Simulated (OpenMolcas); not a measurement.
**Ag²⁺ among point charges: CASSCF and CASPT2 levels and susceptibility**

How does a field of 6 point charges split the states of Ag²⁺, and what χT follows?

The numbers are computed with OpenMolcas 26.06 (state-averaged CASSCF and CASPT2, spin-orbit coupling by RASSI with atomic mean-field integrals), except any that are marked as measured or tabulated.

**1. Starting point**

| Item | Value |
| --- | --- |
| Species | Ag²⁺ (silver, Z = 47, 45 electrons) |
| Basis | ANO-RCC-VDZP [6s5p3d1f], 43 functions |
| Scalar Hamiltonian | DKH2, point nucleus |
| Inactive shells | 1s 2s 2p 3s 3p 3d 4s 4p |
| Active space | 9 electrons in 5 orbitals (4d) |
| Some configurations of this space | 4d9 |
| Orbitals | optimised for each spin and parity, averaged over all roots |

The outer shells:

4d9
```
4d [↑↓][↑↓][↑↓][↑↓][↑ ]
```

The ion sits among 6 point charges of -1.7 e arranged as a tetragonal octahedron (D4h), 2.23 Å from the ion, with the axial distance 2.609 Å.

Each step is its own input file, run in one work folder so that later steps find the files of earlier ones. Labels, J, g values, rates, χT and fits are worked out afterwards by a script from the matrices that RASSI stores. The input lists half of the charges; inversion (Group=XYZ) makes the rest.

**2. GATEWAY and SEWARD: basis and integrals**

Input file a.inp:

```
&GATEWAY
Coord
1

Ag 0.0 0.0 0.0
Basis=ANO-RCC-VDZP
Group=XYZ
NoMove
AngMom=0.0 0.0 0.0
AMFI
XField
3 Angstrom 0
2.230000 0.000000 0.000000 -1.700000
0.000000 2.230000 0.000000 -1.700000
0.000000 0.000000 2.609100 -1.700000
&SEWARD
```

Command:

```
$ OMP_NUM_THREADS=1 MOLCAS_MEM=1689 MOLCAS_PROJECT=a pymolcas a.inp > a.log
```

The program printed:

```text
Basis set label: AG.ANO-RCC...6S5P3D1F.

      Electronic valence basis set:
      ------------------
      Associated Effective Charge  47.000000 au
      Associated Actual Charge     47.000000 au
      Nuclear Model: Point charge

      Shell  nPrim  nBasis  Cartesian Spherical Contaminant
         s      21       6        X
         p      18       5        X
         d      13       3                 X
         f       6       1                 X
                  Relativistic Douglas-Kroll-Hess integrals:
                    - DKH order of Hamiltonian: 2
                    - DKH order of Properties : 0
                  Atomic mean-field integrals
```

**3. CASSCF: doublets of even parity, 5 roots**

Input file a.inp:

```
&RASSCF
FileOrb=start.orb
Symmetry=1
Spin=2
nActEl=9 0 0
Inactive=9 9
Ras2=5 0
CIRoot=5 5 1
SDav=5
CIMx=300
Iter=120 100
PrWF=0.3
OrbListing=Nothing
MaxOrb=0
>>> COPY $Project.JobIph JOB001
```

Command:

```
$ OMP_NUM_THREADS=1 MOLCAS_MEM=1689 MOLCAS_PROJECT=a pymolcas a.inp > a.log
```

start.orb holds the contracted functions of the basis, ordered by shell, or the orbitals of the step before.

The program printed:

```text
Wave function specifications:
      -----------------------------

      Number of closed shell electrons          36
      Number of electrons in active shells       9
      Max number of holes in RAS1 space          0
      Max nr of electrons in RAS3 space          0
      Number of inactive orbitals               18
      Number of active orbitals                  5
      Number of secondary orbitals              20
      Spin quantum number                      0.5
      State symmetry                             1
Orbital specifications:
      -----------------------

      Symmetry species                           1   2
                                                ag  au
      Frozen orbitals                            0   0
      Inactive orbitals                          9   9
      Active orbitals                            5   0
      RAS1 orbitals                              0   0
      RAS2 orbitals                              5   0
      RAS3 orbitals                              0   0
      Secondary orbitals                         7  13
      Deleted orbitals                           0   0
      Number of basis functions                 21  22
      Number of CSFs                             5
      Number of root(s) required                 5
      Iter CI   SX   CI       RASSCF       Energy    max ROT     max BLB   max BLB  Level Ln srch  Step   QN
          iter iter root      energy       change     param      element    value   shift minimum  type update
 Nr of preliminary CI iterations:   1
      Total energies have been shifted. Add                -5000.00 au
        1   1    7    0  -315.43632211    0.00E+00   8.24E-02   14  21 1  3.25E-01*  0.00   0.00    SX    NO
        2   1    7    0  -315.48751149   -5.12E-02*  3.80E-02    9  15 2  1.44E-01*  0.09   0.00    SX    NO
        3   1    7    0  -315.50224061   -1.47E-02*  2.27E-02   14  21 1  8.52E-02*  0.00   0.00    SX    NO
        4   1    7    0  -315.50652470   -4.28E-03*  1.44E-02   11  18 1 -5.22E-02*  0.05   0.00    SX    NO
        5   1    7    0  -315.50839351   -1.87E-03*  5.39E-03   14  21 1  3.25E-02*  0.02   0.62    QN   YES
        6   1    5    0  -315.50955849   -1.16E-03* -8.94E-04   12  15 1 -1.25E-03*  0.03   1.02    QN   YES
        7   1    5    0  -315.50956175   -3.27E-06* -6.37E-04   12  15 1 -5.95E-04*  0.03   1.71    LS   YES
        8   1    5    0  -315.50956244   -6.85E-07* -1.73E-04    9  15 2  4.12E-04*  0.03   1.00    QN   YES
        9   1    4    0  -315.50956263   -1.92E-07* -3.02E-05   14  21 1 -5.85E-05   0.03   1.13    QN   YES
       10   1    3    0  -315.50956263   -3.26E-09  -2.53E-06   11  18 1  4.81E-06   0.03   1.04    QN   YES
      Convergence after 10 iterations
       11   1    3    0  -315.50956263   -4.18E-11  -2.53E-06   13  20 1  1.24E-06   0.03   1.04    QN   YES
      Natural orbitals and occupation numbers for root  1
      sym 1:   2.000000   2.000000   2.000000   2.000000   1.000000
      Natural orbitals and occupation numbers for root  2
      sym 1:   1.000000   2.000000   2.000000   2.000000   2.000000
      Natural orbitals and occupation numbers for root  3
      sym 1:   1.000000   2.000000   2.000000   2.000000   2.000000
::    RASSCF root number  1 Total energy:  -5315.53044604
::    RASSCF root number  2 Total energy:  -5315.51120649
::    RASSCF root number  3 Total energy:  -5315.50754223
::    RASSCF root number  4 Total energy:  -5315.49930921
::    RASSCF root number  5 Total energy:  -5315.49930921
```

**4. RASSI: spin-orbit coupling between the states**

Input file a.inp:

```
&RASSI
NrOfJobIphs=1 5
1 2 3 4 5
IphNames
JOB001
EJob
SpinOrbit
DIPRint=1.0
SOCoupling=1000.0
Subsets=2
Property=9
'ANGMOM' 1 'ANGMOM' 2 'ANGMOM' 3 'MLTPL  1' 1 'MLTPL  1' 2 'MLTPL  1' 3
'AMFI' 1 'AMFI' 2 'AMFI' 3
SOProperty=3
'ANGMOM' 1 'ANGMOM' 2 'ANGMOM' 3
```

The program printed:

```text
SPIN-FREE ENERGIES:
  (Shifted by EMIN (a.u.) =      -5315.5304460377)

 SF State       Relative EMIN(au)   Rel lowest level(eV)    D:o, cm**(-1)      L_eff

     1             0.0000000000        0.0000000000              0.0000         2.0
     2             0.0192395485        0.5235347858           4222.5928         2.0
     3             0.0229038050        0.6232442850           5026.8042         2.0
     4             0.0311368307        0.8472763257           6833.7444         2.0
     5             0.0311368307        0.8472763257           6833.7444         2.0
     Dipole printing threshold changed to   1.00000000E+00
Eigenvalues of complex Hamiltonian:
   -----------------------------------
  (Shifted by EMIN (a.u.) =      -5315.5304460377)

 SO State       Relative EMIN(au)   Rel lowest level(eV)    D:o, cm**(-1)     J-value

     1            -0.0036654283        0.0000000000              0.0000         1.2
     2            -0.0036654283        0.0000000000              0.0000         1.2
     3             0.0170527547        0.5637704786           4547.1156         1.8
     4             0.0170527547        0.5637704786           4547.1156         1.8
     5             0.0171664852        0.5668652426           4572.0765         2.4
     6             0.0171664852        0.5668652426           4572.0765         2.4
     7             0.0328891045        0.9946995092           8022.7926         1.2
     8             0.0328891045        0.9946995092           8022.7926         1.2
     9             0.0409740988        1.2147034116           9797.2437         1.5
    10             0.0409740988        1.2147034116           9797.2437         1.5
Weights of the five most important spin-orbit-free states for each spin-orbit state.

 SO State  Total energy (au)           Spin-free states, spin, and weights
 -------------------------------------------------------------------------------------------------------
    1        -0.003665       1 0.5  0.8836    2 0.5  0.1013    5 0.5  0.0075    4 0.5  0.0075    3 0.5  0.0000
    2        -0.003665       1 0.5  0.8836    2 0.5  0.1013    5 0.5  0.0075    4 0.5  0.0075    3 0.5  0.0000
    3         0.017053       2 0.5  0.6281    5 0.5  0.1674    4 0.5  0.1674    1 0.5  0.0371    3 0.5  0.0000
    4         0.017053       2 0.5  0.6281    5 0.5  0.1674    4 0.5  0.1674    1 0.5  0.0371    3 0.5  0.0000
    5         0.017166       3 0.5  0.7590    4 0.5  0.1205    5 0.5  0.1205    2 0.5  0.0000    1 0.5  0.0000
    6         0.017166       3 0.5  0.7590    4 0.5  0.1205    5 0.5  0.1205    2 0.5  0.0000    1 0.5  0.0000
    7         0.032889       5 0.5  0.3251    4 0.5  0.3251    2 0.5  0.2706    1 0.5  0.0792    3 0.5  0.0000
    8         0.032889       5 0.5  0.3251    4 0.5  0.3251    2 0.5  0.2706    1 0.5  0.0792    3 0.5  0.0000
    9         0.040974       4 0.5  0.3795    5 0.5  0.3795    3 0.5  0.2410    2 0.5  0.0000    1 0.5  0.0000
   10         0.040974       4 0.5  0.3795    5 0.5  0.3795    3 0.5  0.2410    2 0.5  0.0000    1 0.5  0.0000
 -------------------------------------------------------------------------------------------------------
```

These steps: 1.9 s of run time, 1 thread of Arm Neoverse V1, shared host.

States without spin-orbit coupling:

| state | degeneracy | E (cm-1) | free-ion L (%) |
| --- | --- | --- | --- |
| 2B1 | 1 | 0 | D (100) |
| 2B2 | 1 | 4223 | D (100) |
| 2A1 | 1 | 5027 | D (100) |
| 2E | 2 | 6834 | D (100) |

With spin-orbit coupling:

```csv
E (cm-1),Degeneracy,Label,2S+1,g
0.0,2,E3/2,2,2.00 2.00 4.30
4547,2,E3/2,2,1.23 2.17 2.17
4572,2,E1/2,2,1.52 3.61 3.61
8023,2,E3/2,2,0.16 0.16 3.07
9797,2,E1/2,2,0.48 1.61 1.61
```

Principal g values are given for doublets only; a zero marks a field direction without first-order Zeeman splitting.

Powder χT (cm³ K/mol): 0.83 at 2 K, 0.83 at 5 K, 0.83 at 10 K, 0.83 at 20 K, 0.84 at 50 K, 0.85 at 100 K, 0.86 at 150 K, 0.87 at 200 K, 0.88 at 250 K, 0.89 at 300 K.

Orbitals of the lowest block (energies include the constant potential of the surroundings):

| shell | space | energy (hartree) | mean occupation | ⟨r²⟩ (bohr²) |
| --- | --- | --- | --- | --- |
| 1s | inactive | -940.5269 | 2.000 | 0.00127 |
| 2s | inactive | -140.4167 | 2.000 | 0.0213 |
| 2p | inactive | -125.6420 | 6.000 | 0.0169 |
| 3s | inactive | -25.9228 | 2.000 | 0.154 |
| 3p | inactive | -20.9310 | 6.000 | 0.155 |
| 3d | inactive | -13.0371 | 10.000 | 0.142 |
| 4s | inactive | -2.8336 | 2.000 | 0.954 |
| 4p | inactive | -1.2968 | 6.000 | 1.15 |
| 4d | RAS2 |  | 9.000 | 2.14 |

**5. CASPT2: IPEA 0.25, imaginary shift 0.1 (closed shells correlated: 4s 4p)**

Input file a.inp:

```
>>> COPY JOB001 $Project.JobIph
&CASPT2
Multistate=5 1 2 3 4 5
NoMult
Frozen=8 6
IPEA=0.25
Imaginary=0.1
MaxIter=60
WThr=0.0 0.3 0.05
PrWF=0.5
NoMix
```

Command:

```
$ OMP_NUM_THREADS=1 MOLCAS_MEM=1689 MOLCAS_PROJECT=a pymolcas a.inp > a.log
```

The program printed:

```text
Orbital specifications:
      -----------------------

      Symmetry species                           1   2
                                                ag  au
      Frozen orbitals                            8   6
      Inactive orbitals                          1   3
      Active orbitals                            5   0
      Secondary orbitals                         7  13
      Deleted orbitals                           0   0
      Number of basis functions                 21  22
Type of calculation                        SS-CASPT2
      Fock operator                              state-specific
      IPEA shift                                 0.25
      Real shift                                 0.00
      Imaginary shift                            0.10
      The input orbitals will be transformed to quasi-canonical
Reference energy:       -5315.5304460377
      E2 (Non-variational):      -0.3389926811
      Shift correction:          -0.0001293922
      E2 (Variational):          -0.3391220733
      Total energy:           -5315.8695681110
      Residual norm:              0.0000001078
      Reference weight:           0.94054
      Contributions to the CASPT2 correlation energy
      Active & Virtual Only:         -0.1923890477
      One Inactive Excited:          -0.1095937682
      Two Inactive Excited:          -0.0370098652
Reference energy:       -5315.5112064892
      E2 (Non-variational):      -0.3376228064
      Shift correction:          -0.0001285794
      E2 (Variational):          -0.3377513857
      Total energy:           -5315.8489578749
      Residual norm:              0.0000001681
      Reference weight:           0.94084
      Contributions to the CASPT2 correlation energy
      Active & Virtual Only:         -0.1915128924
      One Inactive Excited:          -0.1091920748
      Two Inactive Excited:          -0.0369178392
::    CASPT2 Root  1     Total energy:  -5315.86956811
::    CASPT2 Root  2     Total energy:  -5315.84895787
::    CASPT2 Root  3     Total energy:  -5315.84566476
::    CASPT2 Root  4     Total energy:  -5315.83683145
::    CASPT2 Root  5     Total energy:  -5315.83683145
```

Time for this run: 0.6 s (1 thread of Arm Neoverse V1, shared host).

SS-CASPT2: lowest energy less the reference's lowest, -0.3391 hartree; reference weights 0.941.

Spin-free states, with their symmetry labels:

| state | degeneracy | E (cm-1) | free-ion L (%) |
| --- | --- | --- | --- |
| 2B1 | 1 | 0 | D (100) |
| 2B2 | 1 | 4523 | D (100) |
| 2A1 | 1 | 5246 | D (100) |
| 2E | 2 | 7185 | D (100) |

With spin-orbit coupling:

```
E (cm-1)  Degeneracy  Label  2S+1               g
       0           2   E3/2     2  2.03 2.03 4.22
    4790           2   E1/2     2  1.54 3.60 3.60
    4820           2   E3/2     2  1.13 2.21 2.21
    8300           2   E3/2     2  0.18 0.18 3.09
   10080           2   E1/2     2  0.46 1.60 1.60
```

Powder χT (cm³ K/mol): 0.81 at 2 K, 0.81 at 5 K, 0.81 at 10 K, 0.82 at 20 K, 0.82 at 50 K, 0.83 at 100 K, 0.84 at 150 K, 0.85 at 200 K, 0.86 at 250 K, 0.87 at 300 K.

**6. The methods side by side**

A. CASSCF
B. SS-CASPT2, IPEA 0.25, imaginary shift 0.1 (closed shells correlated: 4s 4p)

| method | ground state | first state of that spin (cm-1) | first gap with spin-orbit (cm-1) | χT at 300 K |
| --- | --- | --- | --- | --- |
| A | 2B1 | 2B2 4223 | 4547.1 | 0.89 |
| B | 2B1 | 2B2 4523 | 4788.2 | 0.87 |

**7. Outcome**

| quantity | value |
| --- | --- |
| method | SS-CASPT2, IPEA 0.25, imaginary shift 0.1 (closed shells correlated: 4s 4p) |
| spin-free ground state | 2B1, 1-fold in its orbital part |
| first state of the same spin within the active space | 2B2 at 4520 cm⁻¹ |
| lowest level | 2-fold E3/2, g = 2.03, 2.03, 4.22 |
| next level | 4788.2 cm⁻¹ |
| χT at 300 K | 0.87 cm³ K/mol |
| effective moment at 300 K | 2.63 μB |

Cost by method:

| method | time of its own steps | time with the reference |
| --- | --- | --- |
| A. CASSCF | 1.9 s | 1.9 s |
| B. SS-CASPT2, IPEA 0.25, imaginary shift 0.1, +4s 4p | 0.6 s | 2.5 s |

Times are of one thread on a shared host.

What this shows: The spin-free ground state (2B1) comes to 100 % from free-ion D terms and keeps the highest spin of the shell. χT at 300 K is 0.87, against 0.38 cm³ K/mol for the spin alone, so orbital moment adds to it. The field of point charges can differ much from that of real complexes. This is an electrostatic model: the charges have no orbitals.
